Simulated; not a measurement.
# C₂H₇OSi radical: a spread of methods and bases, part 2 of 2

Gaussian basis; the settings change from run to run. The steps go on from the part before.

**7. wPBEh/def2-mTZVP**

This run has charge +1, multiplicity 1, atoms shaken by 0.15 Å, high accuracy.

Contents of in.yaml:

```yaml
crystal:
  periodic: [false, false, false]
  atoms:
    - {symbol: C, position_ang: [-0.929166, 1.508100, -0.594948]}
    - {symbol: O, position_ang: [-0.675886, 0.392369, 0.099486]}
    - {symbol: Si, position_ang: [0.548993, -0.553786, -0.653580]}
    - {symbol: C, position_ang: [0.873808, -2.083293, 0.790121]}
    - {symbol: H, position_ang: [-1.764448, 2.088207, -0.015600]}
    - {symbol: H, position_ang: [-0.102047, 2.586819, -0.457880]}
    - {symbol: H, position_ang: [-1.338799, 1.531586, -1.543703]}
    - {symbol: H, position_ang: [1.732159, 0.359131, -0.404513]}
    - {symbol: H, position_ang: [1.597469, -2.410596, 0.735037]}
    - {symbol: H, position_ang: [0.071394, -2.887753, 0.582125]}
    - {symbol: H, position_ang: [0.778470, -1.291128, 1.902699]}
basis:
  gaussian: {orbitals: def2-mTZVP}
total_charge: 1
hamiltonian: {xc: {name: wPBEh}}
accuracy: high
output: {forces: true}
```

Command:

```
> dft run in.yaml --threads 4 --pin off --events-out ev --progress --plain --max-ram 10444MiB
```

Log, shortened:

```text
Functional definition: wPBEh
  name "wPBEh"
  cite "Heyd, Scuseria & Ernzerhof, J. Chem. Phys. 118, 8207 (2003) doi:10.1063/1.1564060"
  cite "Krukau, Vydrov, Izmaylov & Scuseria, J. Chem. Phys. 125, 224106 (2006) doi:10.1063/1.2404663"
  cite "Heyd & Scuseria, J. Chem. Phys. 120, 7274 (2004) doi:10.1063/1.1668634"
  cite "Ernzerhof & Perdew, J. Chem. Phys. 109, 3313 (1998) doi:10.1063/1.476928"
  cite "Perdew, Burke & Ernzerhof, Phys. Rev. Lett. 77, 3865 (1996) doi:10.1103/PhysRevLett.77.3865"
  parent pbe
[...]
2224 factors; integrals over basis functions are off by at most 9.5e-9 eV
120 factors; integrals over basis functions are off by at most 2.0e-9 eV
[...]
mean field -12092.25041953 eV, -444.3820064959 hartree, gradient 7.6e-8 eV, S^2 0.000000; 0 other end points of the search recorded, 0 dependent functions left out
[...]
Atom 1 at    -0.675886     0.392369     0.099486 Å, force     2.377691    -4.002055    -1.951986 eV/Å
Atom 2 at     0.548993    -0.553786    -0.653580 Å, force     0.261629     0.030052     6.086895 eV/Å
Atom 3 at     0.873808    -2.083293     0.790121 Å, force   -25.160209    11.709440     2.169097 eV/Å
Atom 4 at    -1.764448     2.088207    -0.015600 Å, force     1.086333    -1.234087    -0.862918 eV/Å
Atom 5 at    -0.102047     2.586819    -0.457880 Å, force    -1.536473    -3.732913    -0.689080 eV/Å
Atom 6 at    -1.338799     1.531586    -1.543703 Å, force    -0.217886    -0.859512    -2.313758 eV/Å
Atom 7 at     1.732159     0.359131    -0.404513 Å, force    -0.163308     0.101082    -1.483605 eV/Å
Atom 8 at     1.597469    -2.410596     0.735037 Å, force    23.242478    -9.964024    -1.979507 eV/Å
Atom 9 at     0.071394    -2.887753     0.582125 Å, force     1.059185     1.511998     1.153809 eV/Å
Atom 10 at     0.778470    -1.291128     1.902699 Å, force    -0.057294    -2.516348    -3.700848 eV/Å
Dipole moment:     0.338113    -0.301010    -0.402356 e Å
```

Wall time 1.6 s (4 threads of AMD EPYC 9R45, shared host).

Largest force 27.836 eV/Å.

**8. SPW92/def2-TZVP**

This run has charge +1, multiplicity 1, atoms shaken by 0.15 Å.

Contents of in.yaml:

```yaml
crystal:
  periodic: [false, false, false]
  atoms:
    - {symbol: C, position_ang: [-1.080448, 1.827958, -0.242787]}
    - {symbol: O, position_ang: [-0.723782, 0.592697, -0.248730]}
    - {symbol: Si, position_ang: [0.672094, -0.462312, -0.483851]}
    - {symbol: C, position_ang: [0.735912, -1.705592, 0.639378]}
    - {symbol: H, position_ang: [-1.872864, 2.089574, -0.111561]}
    - {symbol: H, position_ang: [-0.241455, 2.304809, -0.514453]}
    - {symbol: H, position_ang: [-1.427083, 1.498529, -1.748126]}
    - {symbol: H, position_ang: [1.774563, 0.644677, -0.438756]}
    - {symbol: H, position_ang: [1.383354, -2.520454, 0.591452]}
    - {symbol: H, position_ang: [-0.274313, -2.893831, 0.447687]}
    - {symbol: H, position_ang: [0.801481, -1.371064, 1.723202]}
basis:
  gaussian: {orbitals: def2-TZVP}
total_charge: 1
hamiltonian: {xc: {name: SPW92}}
output: {forces: true}
```

Same command.

Log, shortened:

```text
Functional definition: SPW92
  name "SPW92"
  cite "Dirac, Proc. Camb. Phil. Soc. 26, 376 (1930) doi:10.1017/S0305004100016108"
  cite "Slater, Phys. Rev. 81, 385 (1951) doi:10.1103/PhysRev.81.385"
  cite "Perdew & Wang, Phys. Rev. B 45, 13244 (1992) doi:10.1103/PhysRevB.45.13244"
[...]
1071 factors; their error is unknown
[...]
mean field -12032.29662233 eV, -442.1787450870 hartree, gradient 2.6e-5 eV, S^2 0.000000; 1 other end points of the search recorded, 0 dependent functions left out
[...]
reference -12032.29666353 eV, -442.1787466011 hartree; 20, 20 occupied and 152, 152 virtual orbitals, 1071 factors
Total energy: -12032.29666353 eV, -442.1787466011 hartree
Atom 0 at    -1.080448     1.827958    -0.242787 Å, force    13.710760    -5.983788    -9.110829 eV/Å
Atom 1 at    -0.723782     0.592697    -0.248730 Å, force     2.773717    -7.660800     2.311895 eV/Å
Atom 2 at     0.672094    -0.462312    -0.483851 Å, force    -1.736839     5.863306    -0.600712 eV/Å
Atom 3 at     0.735912    -1.705592     0.639378 Å, force    -3.720943    -4.855370     2.647701 eV/Å
Atom 4 at    -1.872864     2.089574    -0.111561 Å, force   -16.837730     5.380431     4.028101 eV/Å
Atom 5 at    -0.241455     2.304809    -0.514453 Å, force     2.779879     3.812186    -0.140900 eV/Å
Atom 6 at    -1.427083     1.498529    -1.748126 Å, force    -0.092373     2.028184     2.207992 eV/Å
Atom 7 at     1.774563     0.644677    -0.438756 Å, force    -0.427771    -0.866113    -0.534424 eV/Å
Atom 8 at     1.383354    -2.520454     0.591452 Å, force     2.324060    -1.171502    -0.685726 eV/Å
Atom 9 at    -0.274313    -2.893831     0.447687 Å, force     1.894795     3.584814     0.693394 eV/Å
Atom 10 at     0.801481    -1.371064     1.723202 Å, force    -0.667555    -0.131349    -0.816492 eV/Å
Dipole moment:     0.174078    -0.264405    -0.117505 e Å
```

Wall time 0.5 s (4 threads of AMD EPYC 9R45, shared host).

Largest force 18.130 eV/Å.

**9. r2SCAN50/ANO-RCC-VTZP**

Options: charge +1, multiplicity 1, D4 dispersion.

Contents of in.yaml:

```yaml
crystal:
  periodic: [false, false, false]
  atoms:
    - {symbol: C, position_ang: [-1.058393, 1.696389, -0.565623]}
    - {symbol: O, position_ang: [-0.749504, 0.425763, -0.045688]}
    - {symbol: Si, position_ang: [0.584334, -0.441842, -0.481620]}
    - {symbol: C, position_ang: [0.717438, -1.862958, 0.719791]}
    - {symbol: H, position_ang: [-1.838285, 2.140360, 0.055951]}
    - {symbol: H, position_ang: [-0.185959, 2.360638, -0.556659]}
    - {symbol: H, position_ang: [-1.431171, 1.624707, -1.592957]}
    - {symbol: H, position_ang: [1.786456, 0.457317, -0.413177]}
    - {symbol: H, position_ang: [1.607563, -2.458495, 0.504539]}
    - {symbol: H, position_ang: [-0.156396, -2.513566, 0.652013]}
    - {symbol: H, position_ang: [0.789317, -1.485214, 1.744030]}
basis:
  gaussian: {orbitals: ANO-RCC-VTZP}
total_charge: 1
hamiltonian: {xc: {name: r2SCAN50}, dispersion: d4}
output: {forces: true}
```

The command is unchanged.

Log, shortened:

```text
Functional definition: r2SCAN50
  name "r2SCAN50"
  cite "Bursch, Neugebauer, Ehlert & Grimme, J. Chem. Phys. 156, 134105 (2022) doi:10.1063/5.0086040"
  cite "Furness, Kaplan, Ning, Perdew & Sun, J. Phys. Chem. Lett. 11, 8208 (2020) doi:10.1021/acs.jpclett.0c02405"
  cite "Furness, Kaplan, Ning, Perdew & Sun, J. Phys. Chem. Lett. 11, 9248 (2020) doi:10.1021/acs.jpclett.0c03077"
  parent r2scan
[...]
1561 factors; their error is unknown
[...]
mean field -12121.43490005 eV, -445.4545163730 hartree, gradient 4.1e-5 eV, S^2 0.000000; 0 other end points of the search recorded, 0 dependent functions left out
[...]
reference -12121.43490908 eV, -445.4545167051 hartree; 20, 20 occupied and 202, 202 virtual orbitals, 1561 factors
Total energy: -12121.48657231 eV, -445.4564152936 hartree
Relativity: scalar
Atom 0 at    -1.058393     1.696389    -0.565623 Å, force    -0.383127     1.329308    -0.342756 eV/Å
Atom 1 at    -0.749504     0.425763    -0.045688 Å, force     2.026040    -1.832677    -1.962851 eV/Å
Atom 2 at     0.584334    -0.441842    -0.481620 Å, force    -1.136516     1.823258     4.996802 eV/Å
Atom 3 at     0.717438    -1.862958     0.719791 Å, force    -0.160862    -1.068751    -1.431446 eV/Å
Atom 4 at    -1.838285     2.140360     0.055951 Å, force     0.331208    -0.309809    -0.209376 eV/Å
Atom 5 at    -0.185959     2.360638    -0.556659 Å, force    -0.303987    -0.356878     0.055534 eV/Å
Atom 6 at    -1.431171     1.624707    -1.592957 Å, force     0.068983    -0.072061     0.521072 eV/Å
Atom 7 at     1.786456     0.457317    -0.413177 Å, force    -0.364418    -0.326671    -1.335265 eV/Å
Atom 8 at     1.607563    -2.458495     0.504539 Å, force    -0.277650     0.150659     0.079406 eV/Å
Atom 9 at    -0.156396    -2.513566     0.652013 Å, force     0.270088     0.135521     0.112519 eV/Å
Atom 10 at     0.789317    -1.485214     1.744030 Å, force    -0.069758     0.528101    -0.483638 eV/Å
Dipole moment:     0.437206    -0.242384    -0.397176 e Å
```

Run time: 3.2 s. Hardware: 4 threads of AMD EPYC 9R45, shared host; peak memory 0.8 GiB.

Largest force 5.439 eV/Å.

**10. B2PLYP/6-31++G****

Options: coordinates scaled by 0.96.

Contents of in.yaml:

```yaml
crystal:
  periodic: [false, false, false]
  atoms:
    - {symbol: C, position_ang: [-1.016057, 1.628534, -0.542998]}
    - {symbol: O, position_ang: [-0.719524, 0.408732, -0.043861]}
    - {symbol: Si, position_ang: [0.560960, -0.424168, -0.462355]}
    - {symbol: C, position_ang: [0.688740, -1.788440, 0.690999]}
    - {symbol: H, position_ang: [-1.764753, 2.054746, 0.053713]}
    - {symbol: H, position_ang: [-0.178520, 2.266213, -0.534392]}
    - {symbol: H, position_ang: [-1.373924, 1.559718, -1.529239]}
    - {symbol: H, position_ang: [1.714998, 0.439025, -0.396650]}
    - {symbol: H, position_ang: [1.543261, -2.360155, 0.484358]}
    - {symbol: H, position_ang: [-0.150140, -2.413024, 0.625932]}
    - {symbol: H, position_ang: [0.757744, -1.425806, 1.674269]}
basis:
  gaussian: {orbitals: "6-31++G**"}
magnetization: {spin_polarized: true, initial_magnetization: 1}
hamiltonian: {xc: {name: B2PLYP}}
output: {forces: true}
```

Same command.

Log, shortened:

```text
Functional definition: B2PLYP
  name "B2PLYP"
  cite "Grimme, J. Chem. Phys. 124, 034108 (2006) doi:10.1063/1.2148954"
  cite "Becke, Phys. Rev. A 38, 3098 (1988) doi:10.1103/PhysRevA.38.3098"
  cite "Lee, Yang & Parr, Phys. Rev. B 37, 785 (1988) doi:10.1103/PhysRevB.37.785"
[...]
1093 factors; integrals over basis functions are off by at most 1.1e-3 eV
[...]
mean field -12098.84334574 eV, -444.6242920653 hartree, gradient 6.6e-6 eV, S^2 0.751835; 0 other end points of the search recorded, 0 dependent functions left out
8 core orbitals not correlated: weight in the atoms' cores, before any rotation towards them, 1.000 or more for the frozen orbitals, at most 0.000 for the correlated occupied ones
reference -12098.84356621 eV, -444.6243001675 hartree; 13, 12 occupied and 101, 102 virtual orbitals, 1093 factors
second order -18.32602950 eV of doubles, -0.00000000 eV of singles
[...]
Atom 1 at    -0.719524     0.408732    -0.043861 Å, force    -1.762525    -0.949013     1.720622 eV/Å
Atom 2 at     0.560960    -0.424168    -0.462355 Å, force     1.678338    -1.080063    -1.863420 eV/Å
Atom 3 at     0.688740    -1.788440     0.690999 Å, force     0.075164    -0.161526    -0.036377 eV/Å
Atom 4 at    -1.764753     2.054746     0.053713 Å, force    -1.241593     0.839550     0.889654 eV/Å
Atom 5 at    -0.178520     2.266213    -0.534392 Å, force     1.305567     1.105271    -0.012035 eV/Å
Atom 6 at    -1.373924     1.559718    -1.529239 Å, force    -0.606101    -0.017385    -1.612089 eV/Å
Atom 7 at     1.714998     0.439025    -0.396650 Å, force     0.867171     0.643166    -0.010238 eV/Å
Atom 8 at     1.543261    -2.360155     0.484358 Å, force     1.368534    -0.985776    -0.271622 eV/Å
Atom 9 at    -0.150140    -2.413024     0.625932 Å, force    -1.339685    -1.041462    -0.070147 eV/Å
Atom 10 at     0.757744    -1.425806     1.674269 Å, force     0.110407     0.566568     1.579502 eV/Å
Dipole moment:     0.001738     0.102759     0.012757 e Å
```

It took 2.5 s on 4 threads of AMD EPYC 9R45, shared host; peak memory 0.51 GiB.

Largest force 2.731 eV/Å, dipole 0.50 D, ⟨S²⟩ 0.752.

**11. The runs in one table**

```csv
level,charge,multiplicity,geometry,functions,energy (eV),time
B3LYP/6-31++G**,0,2,relaxed,122,-12113.362,1.1 s
BHLYP/def2-SVP,0,2,relaxed,95,-12104.207,0.5 s
SPW92/x2c-TZVPPall,0,2,scaled,233,-12065.181,0.8 s
wB97X-V/STO-3G,0,4,shaken,31,-11953.534,1.1 s
revPBE0/6-31G,0,2,"scaled, point charge",54,-12098.481,0.35 s
wPBEh/def2-mTZVP,1,1,shaken,105,-12092.250,1.6 s
SPW92/def2-TZVP,1,1,shaken,172,-12032.297,0.5 s
r2SCAN50/ANO-RCC-VTZP,1,1,relaxed,222,-12121.487,3.2 s
B2PLYP/6-31++G**,0,2,scaled,122,-12103.792,2.5 s
```

**12. Results**

This closing draws on all 2 parts.

```
                                         quantity                         value
                                             runs                             9
                                         quickest         revPBE0/6-31G, 0.35 s
                                          slowest  r2SCAN50/ANO-RCC-VTZP, 3.2 s
spread of total energies, same state and geometry                        9.2 eV
                  dipole, same state and geometry                0.50 to 0.50 D
```

In words: Run time spans a factor of 9, from revPBE0/6-31G to r2SCAN50/ANO-RCC-VTZP. The jobs differ in tasks and options as well as level. Total energies at one charge and spin differ by 9 eV between levels, so only differences within one level mean anything. At the PBE0-D4/def2-TZVP geometry and in the same state, runs without warnings or point charges leave forces up to 0.76 eV/Å (B3LYP/6-31++G**), against 2.7 eV/Å where the atoms were moved.
